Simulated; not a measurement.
**TiAl: an energy map of one atom**

This session takes TiAl and sets out to map the energy of atom 1 (Ti) over a plane.

Method: DFT PBEsol, scalar-relativistic, plane waves, PAW.

### 1 The system as given

It takes space group P4/mmm (No. 123, tetragonal). Conventional cell: a = 2.837 Å, b = 2.837 Å, c = 4.059 Å, α = 90.00°, β = 90.00°, γ = 90.00°. Ti (site symmetry 4/mmm) is surrounded by 4 Ti at 2.84 Å and 8 Al at 2.85 Å. Al (site symmetry 4/mmm) is surrounded by 4 Al at 2.84 Å and 8 Ti at 2.85 Å.

Coordinates:

```cif
data_structure
_symmetry_space_group_name_H-M 'P4/mmm'
_symmetry_Int_Tables_number 123
_cell_length_a 2.8373
_cell_length_b 2.8373
_cell_length_c 4.0591
_cell_angle_alpha 90.000
_cell_angle_beta 90.000
_cell_angle_gamma 90.000
_cell_volume 32.68
loop_
_atom_site_label
_atom_site_type_symbol
_atom_site_symmetry_multiplicity
_atom_site_Wyckoff_symbol
_atom_site_fract_x
_atom_site_fract_y
_atom_site_fract_z
_atom_site_occupancy
Ti1 Ti 1 a 0.00000 0.00000 0.00000 1
Al1 Al 1 d 0.50000 0.50000 0.50000 1
```

No relaxation comes first: the listed cell is the starting point.

### 2 Zero of energy

Reference values: F = -2999.2623 eV; pressure -3.93 GPa; largest force 0.000 eV/Å; gap on the mesh none (metal). It was computed beforehand with the settings of the runs below.

### 3 Next: an energy map of one atom

Atom 1 (Ti) is moved by p along (0.707, 0.707, 0.000) and q along (0.000, 0.000, 1.000) (Å), all else fixed; its images in the other cells move with it. Points alike by symmetry are run once.

### 4 Point p = -0.600, q = -0.600

Input file input.yaml:

```yaml
crystal:
  lattice:
    - [2.8373, 0.0, 0.0]
    - [0.0, 2.8373, 0.0]
    - [0.0, 0.0, 4.0591]
  atoms:
    - { symbol: Ti, position: [-0.1495309163, -0.1495309163, -0.1478160183] }
    - { symbol: Al, position: [0.5, 0.5, 0.5] }
basis:
  ecutwfc: 420
kpoints:
  mp_grid: { grid: [16, 16, 12] }
hamiltonian:
  xc: pbesol
scf:
  occupations: { method: gaussian, width: 0.15 }
output:
  forces: true
  stress: true
  eigenvalues: true
```

Run with:

```
dft run input.yaml --threads 1 --pin off --max-ram 2560MiB --backend cpu --events-out ev --progress --plain --runs-dir out
```

The log of the run (excerpt; [...] marks lines left out):

```text
Warning: RAYON_NUM_THREADS=1 ignored (pool sized by the plan → 1); use --threads N
[...]
Pseudopotentials: kind: paw
Pseudopotential: Ti, paw, valence charge 12, recommended cutoff 420 eV (normal), Ti.paw
Pseudopotential: Al, paw, valence charge 3, recommended cutoff 420 eV (normal), Al.paw
Functional definition: PBEsol
[...]
Crystal: 2 atoms, lattice volume = 32.677 Å³
Basis set: ecut = 420 eV, 657 PW (Γ), exchange–correlation on 40×40×60 points (8 copies of the dense FFT grid, shifted against one another)
Bands: 12, of which v1, the nominal top of the filled ones, is band 8 counted from 1 (7 counted from 0)
Symmetry: 2 space group operations
Space group: Cm (ITA 8), of the structure as read, at distance tolerance 3.2e-5 Å
k-points: 826 of 3072 (time reversal used)
[...]
SCF iter   1: F=—  HF=-2996.438517 eV  |F-HF|=—  |Δ(HF+E_count)|=         —  Δρ=6.95e-3  dr2=8.52e-3  ethr=1.77e-3  ⟨swp⟩=5.0  Hψ=56097  notcnv=0
[...]
SCF iter   6: F=-2996.437097 eV  HF=-2996.437097 eV  |F-HF|=2.54e-9  |Δ(HF+E_count)|=   2.00e-7  Δρ=1.18e-5  dr2=3.40e-8  ethr=6.67e-10  ⟨swp⟩=3.0  Hψ=36408  notcnv=0
[...]
SCF converged after 6 iterations
Free energy (F): -2996.437097 eV
[...]
E sigma→0 (E₀):  -2996.425454 eV
Entropy (-TS):   -0.023287 eV (-11.643 meV/atom)
Fermi energy:    10.587350 eV
[...]
--- Forces (eV/Å), atoms counted from 1 ---
  atom   1  Ti     4.32529960     4.32529960     7.18512821
  atom   2  Al    -4.32526708    -4.32526708    -7.18511040
[...]
--- Stress (GPa, compression-positive) ---
       19.488817      12.565303      25.913394
       12.565303      19.488817      25.913394
       25.913392      25.913392      34.990383
  P = ⅓ Tr σ = 24.6560 GPa (246.560 kbar)
--- Band table (eV; the first three rows and the last of 826) ---
  k-point 0: bands = ["-45.4839", "-22.1087", "-21.6427", "-21.5749", "1.9723", "8.1810", "9.4081", "11.4387", "12.4573", "12.6162", "13.9087", "16.4907"]
[...]
```

Run time: 26 s. Hardware: 1 thread of Intel Xeon Platinum 8259CL at 2.50GHz (Skylake/Cascade Lake), shared host; peak memory 0.73 GiB.

### 5 p = -0.600, q = 0.000

input.yaml: that of step 4 with these lines changed.

```diff
@@ -6,3 +6,3 @@
   atoms:
-    - { symbol: Ti, position: [-0.1495309163, -0.1495309163, -0.1478160183] }
+    - { symbol: Ti, position: [-0.1495309163, -0.1495309163, 0.0] }
     - { symbol: Al, position: [0.5, 0.5, 0.5] }
@@ -20 +20,5 @@
   eigenvalues: true
+  write_density: true
+  write_potential: true
+  elf: true
+  volumetric_format: npy
```

Run with:

```
dft run input.yaml --threads 1 --pin off --max-ram 2560MiB --backend cpu --events-out ev --progress --plain --runs-dir out
```

The log of the run:

```text
Warning: RAYON_NUM_THREADS=1 ignored (pool sized by the plan → 1); use --threads N
Engine: dft, x86_64-unknown-linux-gnu
Pseudopotentials: kind: paw
Pseudopotential: Ti, paw, valence charge 12, recommended cutoff 420 eV (normal), Ti.paw
Pseudopotential: Al, paw, valence charge 3, recommended cutoff 420 eV (normal), Al.paw
Functional definition: PBEsol
  exchange = pbesol_x
  correlation = pbesol_c
Crystal: 2 atoms, lattice volume = 32.677 Å³
Basis set: ecut = 420 eV, 657 PW (Γ), exchange–correlation on 40×40×60 points (8 copies of the dense FFT grid, shifted against one another)
Bands: 12, of which v1, the nominal top of the filled ones, is band 8 counted from 1 (7 counted from 0)
Symmetry: 4 space group operations
Space group: Amm2 (ITA 38), of the structure as read, at distance tolerance 3.2e-5 Å
k-points: 511 of 3072 (time reversal used)
Non-local potential: Ti, projectors of the file, l = 0: 3, l = 1: 2, l = 2: 3, l = 3: 1
Non-local potential: Al, projectors of the file, l = 0: 2, l = 1: 2, l = 2: 1
PAW form: soft (Blöchl's): semilocal exchange-correlation on the pseudo side does not see the compensation charge
PAW frozen core: Ti, regenerated for the run's functional, and the local potential with it (the file was generated under x = pbe(κ = 0.804, μ = 0.2195149727645171), c = pbe(β = 0.06672455060314922))
PAW frozen core: Al, regenerated for the run's functional, and the local potential with it (the file was generated under x = pbe(κ = 0.804, μ = 0.2195149727645171), c = pbe(β = 0.06672455060314922))
PAW one-centre angular grid: Ti, 590 points (default); XC on 64 Gauss nodes
PAW one-centre angular grid: Al, 110 points (default); XC on 64 Gauss nodes
Initial density: superposition of atomic densities (neutral atoms: chi_scale 0, normalization atom), corrected by the library's trained network
Initial wavefunctions: pseudopotential atomic-orbital guess
Functional: x = pbesol(κ = 0.804, μ = 0.12345679012345678), c = pbesol(β = 0.046)
SCF iter   1: F=—  HF=-2998.455709 eV  |F-HF|=—  |Δ(HF+E_count)|=         —  Δρ=4.74e-3  dr2=5.40e-3  ethr=1.77e-3  ⟨swp⟩=5.0  Hψ=31112  notcnv=0
preconditioner: auto → none  [metal: Δε(μ)=0.002 eV  Ē_g=5.189 eV  σ=0.150 eV  W_gap=0.01  n_scr=6 (ndim 8)  ℏωp=17.2 eV  f_vac=0.000  D(μ)=2.12/eV (n_scr^D=20)  sad-step TF]
SCF iter   2: F=—  HF=-2998.454597 eV  |F-HF|=—  |Δ(HF+E_count)|=   1.11e-3  Δρ=2.40e-3  dr2=1.47e-3  ethr=3.60e-5  ⟨swp⟩=1.2  Hψ=10504  notcnv=0
SCF iter   3: F=—  HF=-2998.454260 eV  |F-HF|=—  |Δ(HF+E_count)|=   3.38e-4  Δρ=1.75e-4  dr2=5.80e-6  ethr=9.82e-6  ⟨swp⟩=2.7  Hψ=9298  notcnv=0
SCF iter   4: F=—  HF=-2998.454242 eV  |F-HF|=—  |Δ(HF+E_count)|=   1.78e-5  Δρ=2.72e-5  dr2=3.05e-7  ethr=3.87e-8  ⟨swp⟩=1.9  Hψ=8843  notcnv=0
iter 5 did not close the SCF: its close was put off for the readings that it lacked (scf_convergence_deferred on its scf_iter line)
SCF iter   5: F=-2998.454242 eV  HF=-2998.454242 eV  |F-HF|=2.72e-8  |Δ(HF+E_count)|=  9.94e-10  Δρ=8.99e-6  dr2=3.80e-8  ethr=2.04e-9  ⟨swp⟩=2.0  Hψ=7785  notcnv=0
SCF iter   6: F=-2998.454242 eV  HF=-2998.454242 eV  |F-HF|=1.46e-11  |Δ(HF+E_count)|=   1.19e-8  Δρ=1.40e-6  dr2=3.84e-10  ethr=2.53e-10  ⟨swp⟩=4.5  Hψ=28712  notcnv=0
SCF 1 converged in 6 iterations: F = -2998.454242 eV  dr2 = 3.84e-10
SCF converged after 6 iterations
Free energy (F): -2998.454242 eV
Harris-Foulkes:  -2998.454242 eV  (|F-HF|=1.46e-11)
Internal energy: -2998.430199 eV  (E = F + TS)
E sigma→0 (E₀):  -2998.442221 eV
Entropy (-TS):   -0.024042 eV (-12.021 meV/atom)
Fermi energy:    10.665246 eV
--- Per-component energies (eV) ---
  E_band       = -166.335598
  E_kinetic    = 297.635123
  E_local      = -1090.684452  (includes V_loc(G=0)·N_el)
  E_nonlocal   = 21.517686
  E_hartree    = 466.074735
  E_xc         = -136.726815
  E_vxc        = -151.444745  (∫ρ·V_xc dr)
  E_paw        = -1478.294595  (= ΣΔE_a)
  E_vpaw       = -175.508330  (= ΣTr[D̂ρ^β])
  E_aug_tail   = 0.000112  (compensation charges beyond the density's cutoff)
  E_ewald      = -1078.110516
  E_core_change = 0.158523  (= ΣΔE_core)
  E_smearing   = -0.024042  (= −TS)
  E_closure    = 0.000000  (closes the sum)
  Σ components = -2998.454242   (vs F -2998.454242, Δ=0.00e0)
--- Forces (eV/Å), atoms counted from 1 ---
  atom   1  Ti     1.97607933     1.97607933     0.00000000
  atom   2  Al    -1.97607667    -1.97607667     0.00000000
  max |Σ_I F_I| component: 2.66e-6 eV/Å
--- Stress (GPa, compression-positive) ---
       -1.395132       4.701081       0.000000
        4.701081      -1.395132       0.000000
        0.000000       0.000000      16.358033
  P = ⅓ Tr σ = 4.5226 GPa (45.226 kbar)
--- Band table (eV; the first three rows and the last of 511) ---
  k-point 0: bands = ["-45.5574", "-22.0716", "-21.6568", "-21.6547", "1.8132", "8.8746", "9.8850", "10.4306", "12.9490", "12.9788", "14.0048", "16.6187"]
  k-point 1: bands = ["-45.5573", "-22.0729", "-21.6567", "-21.6546", "1.8787", "8.6266", "9.8940", "10.5169", "12.8945", "12.9419", "14.0079", "16.9068"]
  k-point 2: bands = ["-45.5572", "-22.0765", "-21.6565", "-21.6545", "2.0713", "8.0285", "9.9186", "10.6879", "12.7746", "12.8455", "14.0135", "17.6641"]
  k-point 510: bands = ["-45.4457", "-22.0564", "-22.0532", "-21.9739", "8.4636", "8.4910", "8.6533", "11.7253", "12.3891", "13.2302", "14.8337", "14.9374"]
```

It took 20 s on 1 thread of Intel Xeon Platinum 8259CL at 2.50GHz (Skylake/Cascade Lake), shared host; peak memory 0.57 GiB.

Axes a, b and c in the maps are those of this run's conventional cell (a, b, c = 4.059, 4.013, 4.013 Å).

Density in a lattice plane of the grid's cell (edges 4.06 and 4.01 Å, at 0.500 of the third edge), which holds Ti and Al.

Values in e/Å³, 12 rows by 12 columns:
```
 0.16  0.17  0.20  0.24  0.20  0.10  0.07  0.10  0.20  0.24  0.20  0.17
 0.14  0.15  0.17  0.20  0.20  0.15  0.12  0.15  0.20  0.20  0.17  0.15
 0.13  0.14  0.15  0.16  0.17  0.16  0.16  0.16  0.17  0.16  0.15  0.14
 0.16  0.15  0.14  0.14  0.13  0.13  0.13  0.13  0.13  0.14  0.14  0.15
 0.48  0.35  0.20  0.13  0.12  0.11  0.11  0.11  0.12  0.13  0.20  0.35
 3.41  2.12  0.58  0.18  0.12  0.12  0.11  0.12  0.12  0.18  0.58  2.12
 9.01  6.61  1.89  0.30  0.15  0.14  0.14  0.14  0.15  0.30  1.89  6.61
10.11  7.88  2.41  0.38  0.20  0.19  0.19  0.19  0.20  0.38  2.41  7.88
 6.98  4.75  1.34  0.35  0.26  0.25  0.24  0.25  0.26  0.35  1.34  4.75
 1.69  1.08  0.47  0.32  0.28  0.22  0.18  0.22  0.28  0.32  0.47  1.08
 0.28  0.27  0.28  0.30  0.24  0.12  0.08  0.12  0.24  0.30  0.28  0.27
 0.18  0.19  0.24  0.27  0.20  0.08  0.07  0.08  0.20  0.27  0.24  0.19
```
Columns run along the first of these edges and rows up along the second, over one cell in 12 and 12 even steps from the bottom left corner. Atoms in the plane (fractional): Ti at (0.00, 0.35), Al at (0.50, 1.00).

ELF in the same plane.

Values, 12 rows by 12 columns:
```
0.50 0.59 0.72 0.76 0.45 0.03 0.08 0.03 0.45 0.76 0.72 0.59
0.52 0.58 0.67 0.70 0.56 0.22 0.10 0.22 0.56 0.70 0.67 0.58
0.35 0.40 0.50 0.55 0.51 0.39 0.32 0.39 0.51 0.55 0.50 0.40
0.11 0.14 0.23 0.33 0.37 0.33 0.31 0.33 0.37 0.33 0.23 0.14
0.16 0.12 0.08 0.13 0.22 0.26 0.26 0.26 0.22 0.13 0.08 0.12
0.58 0.56 0.25 0.08 0.15 0.26 0.28 0.26 0.15 0.08 0.25 0.56
0.20 0.54 0.52 0.12 0.17 0.37 0.43 0.37 0.17 0.12 0.52 0.54
0.00 0.41 0.54 0.16 0.29 0.55 0.62 0.55 0.29 0.16 0.54 0.41
0.44 0.57 0.39 0.20 0.48 0.65 0.66 0.65 0.48 0.20 0.39 0.57
0.40 0.32 0.20 0.38 0.57 0.42 0.30 0.42 0.57 0.38 0.20 0.32
0.09 0.13 0.35 0.63 0.47 0.05 0.07 0.05 0.47 0.63 0.35 0.13
0.27 0.39 0.64 0.75 0.37 0.06 0.32 0.06 0.37 0.75 0.64 0.39
```
Columns run along the first of these edges and rows up along the second, over one cell in 12 and 12 even steps from the bottom left corner. Atoms in the plane (fractional): Ti at (0.00, 0.35), Al at (0.50, 1.00).

Both are smooth fields of the valence electrons: close to the nuclei they are not physical.

Maxima of ELF outside the ion cores: 0.78 beside Al, off the lines to its neighbours, 1.1 Å from Al; 0.71 on the Al–Al line, 1.2 Å from Al.

### 6 p = 0.000, q = -0.600

input.yaml: that of step 5 with these lines changed.

```diff
@@ -6,3 +6,3 @@
   atoms:
-    - { symbol: Ti, position: [-0.1495309163, -0.1495309163, 0.0] }
+    - { symbol: Ti, position: [0.0, 0.0, -0.1478160183] }
     - { symbol: Al, position: [0.5, 0.5, 0.5] }
@@ -20,5 +20 @@
   eigenvalues: true
-  write_density: true
-  write_potential: true
-  elf: true
-  volumetric_format: npy
```

Run with:

```
dft run input.yaml --threads 1 --pin off --max-ram 2560MiB --backend cpu --events-out ev --progress --plain --runs-dir out
```

The log of the run (excerpt; [...] marks lines left out):

```text
[...]
SCF converged after 6 iterations
Free energy (F): -2998.152820 eV
[...]
E sigma→0 (E₀):  -2998.142664 eV
Entropy (-TS):   -0.020310 eV (-10.155 meV/atom)
Fermi energy:    10.799949 eV
[...]
--- Forces (eV/Å), atoms counted from 1 ---
  atom   1  Ti     0.00000000     0.00000000     3.99582642
  atom   2  Al     0.00000000     0.00000000    -3.99578068
[...]
--- Stress (GPa, compression-positive) ---
       13.051995       0.000000      -0.000000
        0.000000      13.051995       0.000000
       -0.000000       0.000000       9.248479
  P = ⅓ Tr σ = 11.7842 GPa (117.842 kbar)
--- Band table (eV; the first three rows and the last of 315) ---
  k-point 0: bands = ["-45.4820", "-22.0020", "-21.6091", "-21.6091", "1.8864", "8.2851", "9.5836", "11.4837", "12.6945", "12.6945", "13.8379", "16.5876"]
[...]
```

Wall time 9.6 s (1 thread of Intel Xeon Platinum 8259CL at 2.50GHz (Skylake/Cascade Lake), shared host); peak memory 0.49 GiB.

(Part 1 of 2 ends here.)
